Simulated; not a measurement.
# SnO2: scans of the energy surface, part 2 of 3

The task, for SnO2: disturb the structure and relax it again and break the symmetry and see whether a relaxation comes back.

DFT r2SCAN, scalar-relativistic, plane waves, PAW. Earlier steps stand in the parts before.

### 5 Relaxation of the disturbed structure

File input.yaml:

```yaml
crystal:
  lattice:
    - [-1.9995434675, 1.9995434675, 5.1020851542]
    - [1.9995434675, -1.9995434675, 5.1020851542]
    - [1.9995434675, 1.9995434675, -5.1020851542]
  atoms:
    - { symbol: Sn, position: [0.7164607783, 0.2489204873, 0.4930862149] }
    - { symbol: Sn, position: [0.0102778364, -0.0009745739, -0.0293295997] }
    - { symbol: O, position: [0.7589644305, 0.7372411497, -0.041312463] }
    - { symbol: O, position: [1.0003208702, 0.5700030466, 0.6517671819] }
    - { symbol: O, position: [0.2417081318, 0.1779048336, -0.0120185705] }
    - { symbol: O, position: [0.5222679528, 0.0169050566, 0.4378072363] }
basis:
  ecutwfc: 500
kpoints:
  mp_grid: { grid: [8, 8, 8] }
hamiltonian:
  xc: r2scan
scf:
  occupations: { method: gaussian, width: 0.05 }
output:
  forces: true
  stress: true
  eigenvalues: true
relax:
  adjacent_minimum: "off"
  f_tol: 0.01
  max_steps: 80
  cell: { stress_tol: 0.1 }
```

The run is started by

```sh
dft run input.yaml --threads 2 --pin off --max-ram 5120MiB --backend cpu --events-out ev --progress --plain --runs-dir out
```

The log of the run:

```text
Warning: RAYON_NUM_THREADS=2 ignored (pool sized by the plan → 2); use --threads N
basis.fft_grid_basis auto: the FFT boxes are laid along the combinations [[1, 0, 1], [0, 1, 1], [0, 0, 1]] of the cell's own vectors, 3.999, 3.999 and 5.833 Å long. The dense box has 30×30×45 points. Along the cell's own vectors, as sized, it would have 45×45×45, 2.25 times as many. basis.fft_grid_basis: typed keeps the cell's own vectors: state it where this run's energies or levels are differenced outside the engine with another run's, or held beside a run that keeps those vectors.
Engine: dft, x86_64-unknown-linux-gnu
Pseudopotentials: kind: paw
Pseudopotential: Sn, paw, valence charge 14, recommended cutoff 500 eV (meta_gga), Sn.paw
Pseudopotential: O, paw, valence charge 6, recommended cutoff 500 eV (meta_gga), O.paw
Functional definition: r2SCAN
  parameter k0 = 0.174
  parameter k1 = 0.065
  parameter a1 = 4.9479
  exchange = r2scan_x(k0 = k0, k1 = k1, a1 = a1)
  correlation = r2scan_c
Crystal: 6 atoms, lattice volume = 81.596 Å³
Basis set: ecut = 500 eV, 2091 PW (Γ), FFT grids on a1+a3, a2+a3, a3, exchange–correlation on 120×120×180 points (64 copies of the dense FFT grid, shifted against one another)
Bands: 32, of which v1, the nominal top of the filled ones, is band 26 counted from 1 (25 counted from 0)
Symmetry: 1 space group operations
Space group: P1 (ITA 1), of the structure as read, at distance tolerance 4.3e-5 Å
k-points: 260 of 512 (time reversal used)
Non-local potential: Sn, projectors of the file, l = 0: 2, l = 1: 2, l = 2: 2, l = 3: 2
Non-local potential: O, projectors of the file, l = 0: 2, l = 1: 2, l = 2: 1
PAW form: soft (Blöchl's): semilocal exchange-correlation on the pseudo side does not see the compensation charge
PAW frozen core: Sn, regenerated for the run's functional (the file was generated under x = pbe(κ = 0.804, μ = 0.2195149727645171), c = pbe(β = 0.06672455060314922))
PAW frozen core: O, regenerated for the run's functional (the file was generated under x = pbe(κ = 0.804, μ = 0.2195149727645171), c = pbe(β = 0.06672455060314922))
PAW one-centre angular grid: Sn, 590 points (default); XC on 249 of its mesh's 2787 points in the sphere
PAW one-centre angular grid: O, 302 points (default); XC on 160 Gauss nodes
Initial density: superposition of atomic densities (neutral atoms: chi_scale 0, normalization atom), corrected by the library's trained network
Initial wavefunctions: pseudopotential atomic-orbital guess
Functional: x = r2scan, c = r2scan; τ floored in thin density (d = 2e-4 eV/Å³)
SCF iter   1: F=—  HF=-14345.677328 eV  |F-HF|=—  |Δ(HF+E_count)|=         —  Δρ=1.17e-2  dr2=1.05e-1  dr2_τ=4.23e-1  ethr=1.77e-3  ⟨swp⟩=6.3  Hψ=41208  notcnv=0  defer=108
preconditioner: auto → Resta (q_TF=auto, 2.531 Å⁻¹)  ε∞=3.2  [insulator: Δε(μ)=1.237 eV  Ē_g=20.210 eV  σ=0.050 eV  W_gap=1.00  n_scr=24 (ndim 8)  ℏωp=29.6 eV  f_vac=0.134  D(μ)=0.00/eV (n_scr^D=0)  ε∞_Penn≈3.2]
SCF iter   2: F=—  HF=-14345.794564 eV  |F-HF|=—  |Δ(HF+E_count)|=   1.17e-1  Δρ=6.49e-3  dr2=1.80e-2  dr2_τ=2.44e-3  ethr=2.02e-4  ⟨swp⟩=2.6  Hψ=15639  notcnv=0  defer=457
SCF iter   3: F=—  HF=-14345.795124 eV  |F-HF|=—  |Δ(HF+E_count)|=   5.60e-4  Δρ=2.67e-3  dr2=4.51e-3  dr2_τ=5.82e-4  ethr=3.46e-5  ⟨swp⟩=2.9  Hψ=13040  notcnv=0  defer=457
SCF iter   4: F=—  HF=-14345.794689 eV  |F-HF|=—  |Δ(HF+E_count)|=   4.35e-4  Δρ=7.94e-4  dr2=4.48e-4  dr2_τ=9.52e-5  ethr=8.68e-6  ⟨swp⟩=2.3  Hψ=10881  notcnv=0  defer=457
SCF iter   5: F=—  HF=-14345.794656 eV  |F-HF|=—  |Δ(HF+E_count)|=   3.36e-5  Δρ=1.97e-4  dr2=3.37e-5  dr2_τ=2.19e-6  ethr=8.62e-7  ⟨swp⟩=2.0  Hψ=10903  notcnv=0  defer=457
SCF iter   6: F=—  HF=-14345.794665 eV  |F-HF|=—  |Δ(HF+E_count)|=   9.85e-6  Δρ=1.21e-4  dr2=1.10e-5  dr2_τ=1.29e-6  ethr=6.48e-8  ⟨swp⟩=2.0  Hψ=11182  notcnv=0  defer=457
SCF iter   7: F=—  HF=-14345.794664 eV  |F-HF|=—  |Δ(HF+E_count)|=   1.62e-6  Δρ=3.66e-5  dr2=9.65e-7  dr2_τ=1.22e-7  ethr=2.12e-8  ⟨swp⟩=2.1  Hψ=11703  notcnv=0  defer=457
SCF iter   8: F=—  HF=-14345.794664 eV  |F-HF|=—  |Δ(HF+E_count)|=   9.96e-8  Δρ=1.19e-5  dr2=1.28e-7  dr2_τ=1.00e-8  ethr=1.86e-9  ⟨swp⟩=2.0  Hψ=11504  notcnv=0  defer=457
SCF iter   9: F=-14345.794664 eV  HF=-14345.794664 eV  |F-HF|=1.09e-9  |Δ(HF+E_count)|=   1.82e-8  Δρ=3.32e-6  dr2=9.87e-9  dr2_τ=5.35e-10  ethr=1.92e-10  ⟨swp⟩=10.6  Hψ=36314  notcnv=0
SCF 1 converged in 9 iterations: F = -14345.794664 eV  dr2 = 9.87e-9
relax step   1: F+E_penalty+E_count = -14345.79466389 eV  Δ(F+E_penalty+E_count) = +0.000e0 eV  max|allowed force component| = 1.967e1 eV/Å  Δτ_max = 0.0000 Å  P = +31.222 GPa  Ω = 81.596 Å³  (9 SCF iters, dr2 threshold 1.00e-7 eV, accepted)
Crystal: 6 atoms, lattice volume = 82.474 Å³
Basis set: ecut = 500 eV, 2105 PW (Γ), FFT grids on a1+a3, a2+a3, a3, exchange–correlation on 120×120×180 points (64 copies of the dense FFT grid, shifted against one another)
Initial density: handed on by an earlier stage of this run
Initial wavefunctions: those handed on with the density
iter 1 solved again at ethr=9.78e-4 eV; its pass at ethr=3.10e-3 eV (dr2=5.09e-1 eV) is discarded
SCF iter   1: F=—  HF=-14349.933929 eV  |F-HF|=—  |Δ(HF+E_count)|=         —  Δρ=2.71e-2  dr2=5.14e-1  dr2_τ=2.72e0  ethr=9.78e-4  ⟨swp⟩=1.5  Hψ=47556  notcnv=0
preconditioner: auto → Resta (q_TF=auto, 2.526 Å⁻¹)  ε∞=3.2  [insulator: Δε(μ)=1.131 eV  Ē_g=19.968 eV  σ=0.050 eV  W_gap=1.00  n_scr=24 (ndim 8)  ℏωp=29.5 eV  f_vac=0.136  D(μ)=0.00/eV (n_scr^D=0)  ε∞_Penn≈3.2]
SCF iter   2: F=—  HF=-14349.941573 eV  |F-HF|=—  |Δ(HF+E_count)|=   7.64e-3  Δρ=1.15e-2  dr2=5.50e-2  dr2_τ=9.54e-3  ethr=9.78e-4  ⟨swp⟩=3.0  Hψ=17995  notcnv=0
SCF iter   3: F=—  HF=-14349.939941 eV  |F-HF|=—  |Δ(HF+E_count)|=   1.63e-3  Δρ=4.71e-3  dr2=1.20e-2  dr2_τ=2.03e-3  ethr=1.06e-4  ⟨swp⟩=2.6  Hψ=15335  notcnv=0  defer=13
SCF iter   4: F=—  HF=-14349.940276 eV  |F-HF|=—  |Δ(HF+E_count)|=   3.36e-4  Δρ=1.69e-3  dr2=1.26e-3  dr2_τ=1.75e-4  ethr=2.31e-5  ⟨swp⟩=2.3  Hψ=13947  notcnv=0  defer=65
SCF iter   5: F=—  HF=-14349.940763 eV  |F-HF|=—  |Δ(HF+E_count)|=   4.87e-4  Δρ=4.61e-4  dr2=1.08e-4  dr2_τ=1.23e-5  ethr=2.42e-6  ⟨swp⟩=2.8  Hψ=17185  notcnv=0  defer=65
SCF iter   6: F=—  HF=-14349.940794 eV  |F-HF|=—  |Δ(HF+E_count)|=   3.14e-5  Δρ=1.96e-4  dr2=2.49e-5  dr2_τ=3.97e-6  ethr=2.08e-7  ⟨swp⟩=2.0  Hψ=11575  notcnv=0  defer=65
SCF iter   7: F=—  HF=-14349.940793 eV  |F-HF|=—  |Δ(HF+E_count)|=   1.76e-6  Δρ=6.03e-5  dr2=2.49e-6  dr2_τ=2.80e-7  ethr=4.79e-8  ⟨swp⟩=2.0  Hψ=11516  notcnv=0  defer=65
SCF iter   8: F=—  HF=-14349.940794 eV  |F-HF|=—  |Δ(HF+E_count)|=   1.15e-6  Δρ=3.02e-5  dr2=6.86e-7  dr2_τ=9.00e-8  ethr=1.15e-9  ⟨swp⟩=8.3  Hψ=40172  notcnv=0
SCF iter   9: F=-14349.940794 eV  HF=-14349.940794 eV  |F-HF|=1.40e-8  |Δ(HF+E_count)|=   8.23e-8  Δρ=5.71e-6  dr2=3.72e-8  dr2_τ=2.55e-9  ethr=1.15e-9  ⟨swp⟩=6.0  Hψ=33923  notcnv=0
SCF 2 converged in 9 iterations: F = -14349.940794 eV  dr2 = 3.72e-8
relax step   2: F+E_penalty+E_count = -14349.94079395 eV  Δ(F+E_penalty+E_count) = -4.146e0 eV  max|allowed force component| = 7.571e0 eV/Å  Δτ_max = 0.1914 Å  P = +5.887 GPa  Ω = 82.474 Å³  energy of the carried Pulay correction = -5.351e-4 eV  (9 SCF iters, dr2 threshold 6.00e-7 eV, accepted)
Crystal: 6 atoms, lattice volume = 80.340 Å³
Basis set: ecut = 500 eV, 2055 PW (Γ), FFT grids on a1+a3, a2+a3, a3, exchange–correlation on 120×120×180 points (64 copies of the dense FFT grid, shifted against one another)
iter 1 solved again at ethr=8.84e-4 eV; its pass at ethr=3.10e-3 eV (dr2=4.60e-1 eV) is discarded
SCF iter   1: F=—  HF=-14351.525154 eV  |F-HF|=—  |Δ(HF+E_count)|=         —  Δρ=2.90e-2  dr2=4.65e-1  dr2_τ=3.30e0  ethr=8.84e-4  ⟨swp⟩=1.1  Hψ=49149  notcnv=0
preconditioner: auto → Resta (q_TF=auto, 2.537 Å⁻¹)  ε∞=3.1  [insulator: Δε(μ)=1.874 eV  Ē_g=20.410 eV  σ=0.050 eV  W_gap=1.00  n_scr=24 (ndim 8)  ℏωp=29.9 eV  f_vac=0.124  D(μ)=0.00/eV (n_scr^D=0)  ε∞_Penn≈3.1]
SCF iter   2: F=—  HF=-14351.583410 eV  |F-HF|=—  |Δ(HF+E_count)|=   5.83e-2  Δρ=1.29e-2  dr2=6.31e-2  dr2_τ=7.85e-3  ethr=8.84e-4  ⟨swp⟩=3.1  Hψ=18200  notcnv=0
SCF iter   3: F=—  HF=-14351.586511 eV  |F-HF|=—  |Δ(HF+E_count)|=   3.10e-3  Δρ=4.67e-3  dr2=1.27e-2  dr2_τ=1.86e-3  ethr=1.21e-4  ⟨swp⟩=2.8  Hψ=16435  notcnv=0  defer=6
SCF iter   4: F=—  HF=-14351.587141 eV  |F-HF|=—  |Δ(HF+E_count)|=   6.30e-4  Δρ=1.85e-3  dr2=1.87e-3  dr2_τ=2.88e-4  ethr=2.45e-5  ⟨swp⟩=2.2  Hψ=13027  notcnv=0  defer=64
SCF iter   5: F=—  HF=-14351.587559 eV  |F-HF|=—  |Δ(HF+E_count)|=   4.18e-4  Δρ=4.42e-4  dr2=1.04e-4  dr2_τ=7.56e-6  ethr=3.59e-6  ⟨swp⟩=2.1  Hψ=12256  notcnv=0  defer=64
SCF iter   6: F=—  HF=-14351.587605 eV  |F-HF|=—  |Δ(HF+E_count)|=   4.54e-5  Δρ=1.10e-4  dr2=7.52e-6  dr2_τ=9.75e-7  ethr=1.99e-7  ⟨swp⟩=2.0  Hψ=14305  notcnv=0  defer=64
SCF iter   7: F=—  HF=-14351.587608 eV  |F-HF|=—  |Δ(HF+E_count)|=   3.32e-6  Δρ=6.99e-5  dr2=3.63e-6  dr2_τ=4.29e-7  ethr=1.45e-8  ⟨swp⟩=2.0  Hψ=12523  notcnv=0  defer=64
SCF iter   8: F=-14351.587608 eV  HF=-14351.587608 eV  |F-HF|=2.02e-8  |Δ(HF+E_count)|=   4.86e-8  Δρ=1.72e-5  dr2=2.29e-7  dr2_τ=2.53e-8  ethr=1.15e-9  ⟨swp⟩=5.7  Hψ=38050  notcnv=0
SCF 3 converged in 8 iterations: F = -14351.587608 eV  dr2 = 2.29e-7
relax step   3: F+E_penalty+E_count = -14351.58760800 eV  Δ(F+E_penalty+E_count) = -1.647e0 eV  max|allowed force component| = 2.409e0 eV/Å  Δτ_max = 0.1992 Å  P = +1.878 GPa  Ω = 80.340 Å³  energy of the carried Pulay correction = +7.757e-4 eV  (8 SCF iters, dr2 threshold 6.00e-7 eV, accepted)
[... 13 lines left out ...]
relax step   4: F+E_penalty+E_count = -14351.90290992 eV  Δ(F+E_penalty+E_count) = -3.153e-1 eV  max|allowed force component| = 1.603e-1 eV/Å  Δτ_max = 0.1336 Å  P = +1.253 GPa  Ω = 80.854 Å³  energy of the carried Pulay correction = +4.571e-4 eV  (8 SCF iters, dr2 threshold 6.00e-7 eV, accepted)
[... 11 lines left out ...]
relax step   5: F+E_penalty+E_count = -14351.91328333 eV  Δ(F+E_penalty+E_count) = -1.037e-2 eV  max|allowed force component| = 7.392e-3 eV/Å  Δτ_max = 0.0143 Å  P = +0.298 GPa  Ω = 81.471 Å³  energy of the carried Pulay correction = +7.667e-5 eV  (6 SCF iters, dr2 threshold 6.00e-7 eV, accepted)
[... 9 lines left out ...]
relax step   6: F+E_penalty+E_count = -14351.91325990 eV  Δ(F+E_penalty+E_count) = +2.343e-5 eV  max|allowed force component| = 1.951e-2 eV/Å  Δτ_max = 0.0026 Å  P = -0.252 GPa  Ω = 81.703 Å³  energy of the carried Pulay correction = -6.570e-5 eV  (5 SCF iters, dr2 threshold 4.11e-7 eV, accepted)
[... 8 lines left out ...]
relax step   7: F+E_penalty+E_count = -14351.91343476 eV  Δ(F+E_penalty+E_count) = -1.749e-4 eV  max|allowed force component| = 6.155e-4 eV/Å  Δτ_max = 0.0013 Å  P = -0.003 GPa  Ω = 81.615 Å³  energy of the carried Pulay correction = -1.150e-5 eV  (4 SCF iters, dr2 threshold 2.94e-7 eV, accepted)
Initial wavefunctions: pseudopotential atomic-orbital guess (no wavefunctions were taken with the density)
iter 1 solved again at ethr=4.30e-8 eV; its pass at ethr=3.10e-3 eV (dr2=2.24e-5 eV) is discarded
SCF iter   1: F=—  HF=-14351.913446 eV  |F-HF|=—  |Δ(HF+E_count)|=         —  Δρ=7.16e-6  dr2=6.08e-8  dr2_τ=2.88e-9  ethr=4.30e-8  ⟨swp⟩=3.4  Hψ=60650  notcnv=0
preconditioner: auto → Resta (q_TF=auto, 2.531 Å⁻¹)  ε∞=3.1  [insulator: Δε(μ)=2.328 eV  Ē_g=20.418 eV  σ=0.050 eV  W_gap=1.00  n_scr=24 (ndim 8)  ℏωp=29.6 eV  f_vac=0.141  D(μ)=0.00/eV (n_scr^D=0)  ε∞_Penn≈3.1]
SCF iter   2: F=—  HF=-14351.913443 eV  |F-HF|=—  |Δ(HF+E_count)|=   3.28e-6  Δρ=4.31e-6  dr2=2.42e-8  dr2_τ=7.19e-10  ethr=1.17e-10  ⟨swp⟩=2.7  Hψ=13146  notcnv=0
SCF iter   3: F=—  HF=-14351.913443 eV  |F-HF|=—  |Δ(HF+E_count)|=   7.48e-9  Δρ=2.92e-6  dr2=6.43e-9  dr2_τ=9.31e-10  ethr=4.66e-11  ⟨swp⟩=2.1  Hψ=11105  notcnv=0
SCF iter   4: F=-14351.913443 eV  HF=-14351.913443 eV  |F-HF|=7.28e-12  |Δ(HF+E_count)|=  6.69e-10  Δρ=5.28e-7  dr2=1.91e-10  dr2_τ=3.84e-11  ethr=1.00e-12  ⟨swp⟩=5.0  Hψ=40894  notcnv=0
SCF 8 converged in 4 iterations: F = -14351.913443 eV  dr2 = 1.91e-10
relax step   8: F+E_penalty+E_count = -14351.91344317 eV  Δ(F+E_penalty+E_count) = -8.419e-6 eV  max|allowed force component| = 5.968e-4 eV/Å  Δτ_max = 0.0000 Å  P = -0.031 GPa  Ω = 81.615 Å³  stress off target by 3.19e-2 GPa  SCF on the basis re-selected at this cell (its energy is not comparable with the rows above)  (4 SCF iters)
basis re-selected at this cell: Δ(F+E_penalty+E_count) = -8.419e-6 eV, ΔP = -0.028 GPa vs the last step (what re-selecting the basis moved, of the pressure what is left beyond the Pulay correction that the steps carried, after the strain that the cell walked since its last selection, with what the two solves' SCF thresholds leave and, on support functions, any second-order correction that the steps lacked; it is no measure of the basis error at this ecutwfc). This SCF's stress stands 3.19e-2 GPa from its target on what of the cell is left free (relax.cell.stress_tol is 1.00e-1 GPa) and its largest allowed force component is 5.97e-4 eV/Å (relax.f_tol is 1.00e-2 eV/Å): within both
SCF converged after 4 iterations
Free energy (F): -14351.913443 eV
Harris-Foulkes:  -14351.913443 eV  (|F-HF|=7.28e-12)
Internal energy: -14351.913443 eV  (E = F + TS)
E sigma→0 (E₀):  -14351.913443 eV
Fermi energy:    7.782388 eV
--- Per-component energies (eV) ---
  E_band       = -257.768025
  E_kinetic    = 1085.124679
  E_local      = -3558.398609  (includes V_loc(G=0)·N_el)
  E_nonlocal   = 131.534853
  E_hartree    = 1792.025389
  E_xc         = -1035.304190
  E_vxc        = -622.357030  (∫ρ·V_xc dr)
  E_paw        = -8986.150937  (= ΣΔE_a)
  E_vpaw       = -917.316321  (= ΣTr[D̂ρ^β])
  E_aug_tail   = 0.003983  (compensation charges beyond the density's cutoff)
  E_vtau       = 39.589926  (kinetic-family band-sum trace: ∫τ·v_τ [+ j·A + Jᵃ·Aᵃ] dr)
  E_ewald      = -3782.091486
  E_core_change = 1.342876  (= ΣΔE_core)
  E_smearing   = -0.000000  (= −TS)
  E_closure    = 0.000000  (closes the sum)
  Σ components = -14351.913443   (vs F -14351.913443, Δ=0.00e0)
--- Forces (eV/Å), atoms counted from 1 ---
  atom   1  Sn    -0.00003559    -0.00002632    -0.00008563
  atom   2  Sn    -0.00031285     0.00020311    -0.00059677
  atom   3  O     -0.00002353     0.00005399     0.00047884
  atom   4  O      0.00034173    -0.00011495    -0.00001117
  atom   5  O      0.00007378    -0.00015926    -0.00003027
  atom   6  O     -0.00004430     0.00004374     0.00024525
  max |Σ_I F_I| component: 7.55e-7 eV/Å
--- Stress (GPa, compression-positive) ---
       -0.030186       0.000120      -0.000806
        0.000120      -0.031374      -0.000229
       -0.000806      -0.000229      -0.031463
  P = ⅓ Tr σ = -0.0310 GPa (-0.310 kbar)
--- Band table (eV; the first three rows and the last of 260) ---
  k-point 0: bands = ["-14.4655", "-14.4304", "-14.2723", "-13.5997", "-13.4707", "-13.4707", "-13.3273", "-13.3142", "-13.3142", "-13.2855", "-12.6631", "-9.9090", "-9.2032", "-9.0241", "1.8404", "1.8932", "1.8933", "2.5208", "3.2265", "3.2265", "4.9848", "5.6097", "5.9507", "5.9508", "6.2041", "6.2041", "8.9457", "12.9908", "16.6244", "17.2663", "17.4752", "19.2824"]
  k-point 1: bands = ["-14.4295", "-14.3512", "-14.1976", "-13.6549", "-13.4750", "-13.4600", "-13.3358", "-13.3302", "-13.3220", "-13.2886", "-12.4529", "-10.0533", "-9.2780", "-9.2571", "0.4871", "2.1435", "2.2944", "2.5370", "3.3059", "4.0505", "5.2088", "5.4337", "5.5268", "5.9748", "5.9972", "6.2887", "9.8830", "13.1242", "16.9268", "17.3523", "17.3742", "18.2738"]
  k-point 2: bands = ["-14.3346", "-14.1331", "-13.9904", "-13.7856", "-13.4902", "-13.4309", "-13.3440", "-13.3436", "-13.3349", "-13.2973", "-11.9375", "-10.4164", "-9.8863", "-9.4535", "-0.5589", "1.2527", "2.0699", "3.2838", "4.5319", "4.6174", "4.9877", "5.2670", "5.4187", "5.8311", "6.1084", "6.4595", "11.6314", "13.6043", "16.6595", "16.8036", "17.2286", "17.6928"]
  k-point 259: bands = ["-14.6260", "-14.6260", "-13.7243", "-13.7242", "-13.5116", "-13.5116", "-13.3064", "-13.3064", "-13.2698", "-13.2698", "-11.7594", "-11.7593", "-8.6841", "-8.6840", "1.5010", "1.5010", "3.2008", "3.2009", "3.8452", "3.8453", "3.9355", "3.9355", "5.5792", "5.5792", "6.3114", "6.3114", "11.6278", "11.6279", "14.9483", "14.9484", "19.6034", "19.6034"]
--- Relaxed structure (7 steps of the walk, 7 accepted, 1 SCFs on fresh bases) ---
  F+E_penalty+E_count = -14351.91344317 eV   max|allowed force component| = 5.968e-4 eV/Å   (the final SCF, on the basis selected at the relaxed cell)
  cell:  # Å, volume = 81.6149 Å³
    - [-1.9996535463052452, 1.9996797224547969, 5.102537728696113]
    - [1.9996967372146301, -1.9997087425590783, 5.102566028706068]
    - [1.9996477933011223, 1.9997029895549554, -5.102549101881426]
  atoms:
    - { symbol: Sn, position: [0.7500033259323658, 0.250002420361875, 0.5000057492106272] }
    - { symbol: Sn, position: [-3.4784787258947705e-6, 3.5750845781085816e-6, -4.827120895140538e-6] }
    - { symbol: O, position: [0.7963687347646758, 0.7963739076276931, -3.8040061672058315e-6] }
    - { symbol: O, position: [0.9536320719304805, 0.4536223833957611, 0.5000048726275231] }
    - { symbol: O, position: [0.20362804467211795, 0.20361987262605677, -3.000847508516327e-6] }
    - { symbol: O, position: [0.5463713011790855, 0.046377840804035654, 0.5000010100364206] }
```

Wall time 4.2 min (2 threads of Intel Xeon 6975P-C (Granite Rapids), shared host); peak memory 1 GiB.

Relaxation path:

```
step  energy from step 1 (eV/cell)  largest force component (eV/Å)  pressure (GPa)  volume (Å³)
   1                        0.0000                         19.6748           31.22        81.60
   2                       -4.1461                          7.5708            5.89        82.47
   3                       -5.7929                          2.4092            1.88        80.34
   4                       -6.1082                          0.1603            1.25        80.85
   5                       -6.1186                          0.0074            0.30        81.47
   6                       -6.1186                          0.0195           -0.25        81.70
   7                       -6.1188                          0.0006            0.00        81.61
   8                       -6.1188                          0.0006           -0.03        81.61
```

Step 1 is the start. Step 8 repeats the geometry before it on a plane-wave basis chosen anew for that cell, so its energy need not be comparable with the rows above.

|  | before | after | change |
| --- | --- | --- | --- |
| a (Å) | 5.833 | 5.834 | 0.0 % |
| b (Å) | 5.833 | 5.834 | 0.0 % |
| c (Å) | 5.833 | 5.834 | 0.0 % |
| volume (Å³/atom) | 13.60 | 13.60 | 0.0 % |
| shortest distance (Å) | 1.610 | 2.055 | +27.6 % |
| space group (0.01 Å) | P1 | I4_1/amd | changed |

(Continued in part 3 of 3.)
